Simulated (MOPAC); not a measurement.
**PM6-D3 run of SiI4 (SMILES I[Si](I)(I)I)**

Aim: the adiabatic ionisation energy of SiI4 at PM6-D3, from 2 runs. 

Program for the calculation: MOPAC 23.2.5.

2 further runs of the same task are left out: 2 set aside as unsound or not needed.

**The experiment to reproduce.**

NIST-JANAF tables quotes, for the gas at 298.15 K: heat of formation -26.4 kcal/mol.

The results are compared with them further down.

## (1) The system as given

SiI4: 5 atoms, total charge 0, spin state singlet. SMILES: `I[Si](I)(I)I`. All atoms were displaced at random from a relaxed shape. The run starts from this shape.

Bond lengths: I1–Si2 2.461 Å, Si2–I3 2.456 Å, Si2–I4 2.485 Å, Si2–I5 2.471 Å. Angles: I1–Si2–I3 109.8°, I1–Si2–I4 109.7°, I1–Si2–I5 109.8°, I3–Si2–I4 109.3°, I3–Si2–I5 109.4°, I4–Si2–I5 108.7°.

## (2) A structure relaxation at PM6-D3

Contents of mol.mop:

```
PM6-D3 GRADIENTS CHARGE=0 SINGLET GNORM=0.05 EF DISP BONDS CYCLES=300 AUX(PRECISION=9) THREADS=1
optimise of I4Si

I     -1.182844 1     0.008145 1     2.163856 1
Si     0.009814 1    -0.003623 1     0.011678 1
I      2.092538 1    -1.288667 1     0.222109 1
I     -1.423751 1    -1.039550 1    -1.734156 1
I      0.537450 1     2.312691 1    -0.667812 1
```

Run with:

```sh
$ mopac mol.mop
```

mol.out:

```text
MOPAC v23.2.5
PM6-D3 CALCULATION RESULTS
[...]
 *  GNORM      - EXIT WHEN GRADIENT NORM DROPS BELOW 0.050
[...]
           Empirical Formula: I4 Si  =     5 atoms
      MOLECULAR POINT GROUP   :   C1
[...]
 CYCLE:     1 TIME:   0.012 TIME LEFT:  2.00D  GRAD.:    25.759 HEAT: -18.79800
[...]
 CYCLE:    17 TIME:   0.004 TIME LEFT:  2.00D  GRAD.:     0.031 HEAT: -20.56015
[...]
     SCF FIELD WAS ACHIEVED
[...]
                              SUM =        -20.56015 KCAL/MOL = FINAL HEAT OF FORMATION
          TOTAL ENERGY            =      -1070.79971 EV
          ELECTRONIC ENERGY       =      -2524.56333 EV
          CORE-CORE REPULSION     =       1453.76362 EV
          COSMO AREA              =        192.10 SQUARE ANGSTROMS
          COSMO VOLUME            =        209.39 CUBIC ANGSTROMS
          GRADIENT NORM           =          0.03095          =       0.01384 PER ATOM
          IONIZATION POTENTIAL    =          9.835665 EV
          HOMO LUMO ENERGIES (EV) =         -9.836 -3.119
          NO. OF FILLED LEVELS    =         16
          MOLECULAR WEIGHT        =        535.7035         POINT GROUP:  Td
[...]
                             CARTESIAN COORDINATES
   1    I       -1.154992960     0.010114695     2.101206959
   2   Si        0.006064371    -0.001975766    -0.002260901
   3    I        2.042124344    -1.259121948     0.214392701
   4    I       -1.385062145    -1.013759598    -1.679618359
   5    I        0.523087730     2.254610929    -0.645426910
           Empirical Formula: I4 Si  =     5 atoms
      MOLECULAR POINT GROUP   :   Td
[...]
              NET ATOMIC CHARGES AND DIPOLE CONTRIBUTIONS
  ATOM NO.   TYPE          CHARGE      No. of ELECS.   s-Pop       p-Pop       d-Pop
    1          I          -0.157506        7.1575     1.90314     5.25139     0.00298
    2         Si           0.630143        3.3699     1.14361     1.74236     0.48389
    3          I          -0.157570        7.1576     1.90315     5.25145     0.00298
    4          I          -0.157503        7.1575     1.90313     5.25140     0.00298
    5          I          -0.157564        7.1576     1.90316     5.25143     0.00298
 DIPOLE           X         Y         Z       TOTAL
 POINT-CHG.    -0.001    -0.000     0.000     0.002
 HYBRID         0.000    -0.000    -0.000     0.000
 SUM           -0.001    -0.000     0.000     0.001
[...]
 * JOB ENDED NORMALLY *
[...]
```

Run time: 0.14 s. Hardware: 1 thread of Arm Neoverse V1, shared host.

The path in brief:

| step | energy from the first frame kept (eV) | largest force (eV/Å) |
| --- | --- | --- |
| 0 | 0.0000 | 0.6254 |
| 1 | -0.0573 | 0.3404 |
| 2 | -0.0714 | 0.1737 |
| 3 | -0.0734 | 0.1182 |
| 4 | -0.0752 | 0.0522 |
| 5 | -0.0754 | 0.0525 |
| 6 | -0.0760 | 0.0445 |
| 7 | -0.0761 | 0.0263 |
| 8 | -0.0763 | 0.0192 |
| 9 | -0.0763 | 0.0164 |
| 10 | -0.0764 | 0.0099 |
| 11 | -0.0764 | 0.0078 |
| 12 | -0.0764 | 0.0051 |
| 13 | -0.0764 | 0.0039 |
| 14 | -0.0764 | 0.0033 |
| 15 | -0.0764 | 0.0016 |
| 16 | -0.0764 | 0.0007 |

After the run. Bond lengths: I1–Si2 2.403 Å, Si2–I3 2.403 Å, Si2–I4 2.403 Å, Si2–I5 2.403 Å. Angles: I1–Si2–I3 109.5°, I1–Si2–I4 109.5°, I1–Si2–I5 109.5°, I3–Si2–I4 109.5°, I3–Si2–I5 109.5°, I4–Si2–I5 109.5°.

## (3) The doublet cation: a geometry optimisation at PM6-D3

Contents of i4si.mop:

```
DOUBLET UHF CYCLES=300 CHARGE=1 GNORM=0.05 DISP PM6-D3 AUX(PRECISION=6) THREADS=1
I4Si optimise

I     -1.154993 1     0.010115 1     2.101207 1
Si     0.006064 1    -0.001976 1    -0.002261 1
I      2.042124 1    -1.259122 1     0.214393 1
I     -1.385062 1    -1.013760 1    -1.679618 1
I      0.523088 1     2.254611 1    -0.645427 1
```

Run with:

```sh
$ mopac i4si.mop
```

i4si.out:

```text
MOPAC v23.2.5
PM6-D3 CALCULATION RESULTS
[...]
 *  GNORM      - EXIT WHEN GRADIENT NORM DROPS BELOW 0.050
[...]
           Empirical Formula: I4 Si  =     5 atoms
      MOLECULAR POINT GROUP   :   Td
[...]
 CYCLE:     1 TIME:   0.984 TIME LEFT:  2.00D  GRAD.:    57.540 HEAT:  196.4404
[...]
 CYCLE:    33 TIME:   0.008 TIME LEFT:  2.00D  GRAD.:     0.047 HEAT:  171.2122
[...]
     SCF FIELD WAS ACHIEVED
[...]
                              SUM =        171.21218 KCAL/MOL = FINAL HEAT OF FORMATION
          TOTAL ENERGY            =      -1062.49753 EV
          ELECTRONIC ENERGY       =      -2550.74796 EV
          CORE-CORE REPULSION     =       1488.25043 EV
          COSMO AREA              =        186.21 SQUARE ANGSTROMS
          COSMO VOLUME            =        202.18 CUBIC ANGSTROMS
          GRADIENT NORM           =          0.04661          =       0.02085 PER ATOM
          IONIZATION POTENTIAL    =         13.245862 EV
          ALPHA SOMO LUMO (EV)    =        -13.895 -7.460
          BETA  SOMO LUMO (EV)    =        -13.246 -7.408
          NO. OF ALPHA ELECTRONS  =         16
          NO. OF BETA  ELECTRONS  =         15
          MOLECULAR WEIGHT        =        535.7035         POINT GROUP:  C2v
[...]
                             CARTESIAN COORDINATES
   1    I       -1.320409211    -0.077219477     2.120881791
   2   Si       -0.483549170    -0.199993744     0.081403127
   3    I        2.110369549    -0.596847230     0.028481612
   4    I       -1.552457462    -1.093499067    -1.631040997
   5    I        1.017986856     1.852564882    -0.567126206
           Empirical Formula: I4 Si  =     5 atoms
      MOLECULAR POINT GROUP   :   C2v
[...]
              NET ATOMIC CHARGES AND DIPOLE CONTRIBUTIONS
  ATOM NO.   TYPE          CHARGE      No. of ELECS.   s-Pop       p-Pop       d-Pop
    1          I           0.107846        6.8922     1.84128     5.04660     0.00427
    2         Si           0.791209        3.2088     1.11346     1.62424     0.47109
    3          I          -0.003568        7.0036     1.92824     5.07027     0.00506
    4          I           0.108064        6.8919     1.84115     5.04651     0.00427
    5          I          -0.003551        7.0036     1.92822     5.07027     0.00506
 DIPOLE           X         Y         Z       TOTAL
 POINT-CHG.    -3.550    -1.435     0.606     3.877
 HYBRID         0.493     0.199    -0.084     0.538
 SUM           -3.057    -1.236     0.521     3.338
[...]
                    (S**2)  =    0.773359
[...]
 * JOB ENDED NORMALLY *
[...]
```

Run time: 1.5 s. Hardware: 1 thread of Arm Neoverse V1, shared host.

Steps, from the record of the run:

| step | energy from the first frame kept (eV) | largest force (eV/Å) |
| --- | --- | --- |
| 0 | 0.0000 | 2.1183 |
| 2 | -0.4741 | 0.6077 |
| 4 | -0.5413 | 0.1755 |
| 6 | -0.5524 | 0.1551 |
| 8 | -0.5716 | 0.2220 |
| 10 | -0.6578 | 0.3763 |
| 12 | -0.8444 | 0.6295 |
| 14 | -0.8677 | 0.7575 |
| 16 | -0.9726 | 0.4683 |
| 18 | -1.0728 | 0.1924 |
| 20 | -1.0871 | 0.1985 |
| 22 | -1.0920 | 0.0822 |
| 24 | -1.0935 | 0.0398 |
| 26 | -1.0939 | 0.0214 |
| 28 | -1.0940 | 0.0093 |
| 30 | -1.0940 | 0.0034 |
| 32 | -1.0940 | 0.0015 |

After the run. Bond lengths: I1–Si2 2.208 Å, Si2–I3 2.625 Å, Si2–I4 2.208 Å, Si2–I5 2.625 Å, I3–I5 2.747 Å. Angles: I1–Si2–I3 113.7°, I1–Si2–I4 123.7°, I1–Si2–I5 113.7°, I3–Si2–I4 113.7°, I3–Si2–I5 63.1°, I4–Si2–I5 113.7°, Si2–I3–I5 58.4°, Si2–I5–I3 58.4°.

## (4) Results

At PM6-D3:

| quantity | value |
| --- | --- |
| run 1, PM6-D3: total energy at the end | -39.35116 Eh |
| run 1, PM6-D3: dipole moment | 0.00 D |
| run 1, PM6-D3: HOMO energy | -9.84 eV |
| run 1, PM6-D3: LUMO energy | -3.12 eV |
| run 1, PM6-D3: HOMO–LUMO gap | 6.72 eV |
| run 1, PM6-D3: dispersion energy | -15.57 kJ/mol |
| run 1, PM6-D3: heat of formation | -20.6 kcal/mol |
| doublet cation: total energy at the end | -39.04606 Eh |
| doublet cation: HOMO energy (over α and β) | -13.25 eV |
| doublet cation: LUMO energy (over α and β) | -7.46 eV |
| doublet cation: dispersion energy | -14.23 kJ/mol |
| doublet cation: heat of formation | 171.2 kcal/mol |
| doublet cation: ⟨S²⟩ | 0.773 |
| adiabatic ionisation energy (to the doublet cation, no zero-point term) | 8.316 eV |

**Reading.** The adiabatic ionisation energy (to the doublet cation, no zero-point term) is 8.32 eV (192 kcal/mol). The optimisation (run 1, PM6-D3) took 16 steps and changed the energy by -0.076 eV. The measured heat of formation at 298 K is -26.4 kcal/mol (NIST-JANAF tables); the method is off by +5.8 kcal/mol. The optimisation (doublet cation) took 32 steps and changed the energy by -1.094 eV. Bonds broke or formed on the way.
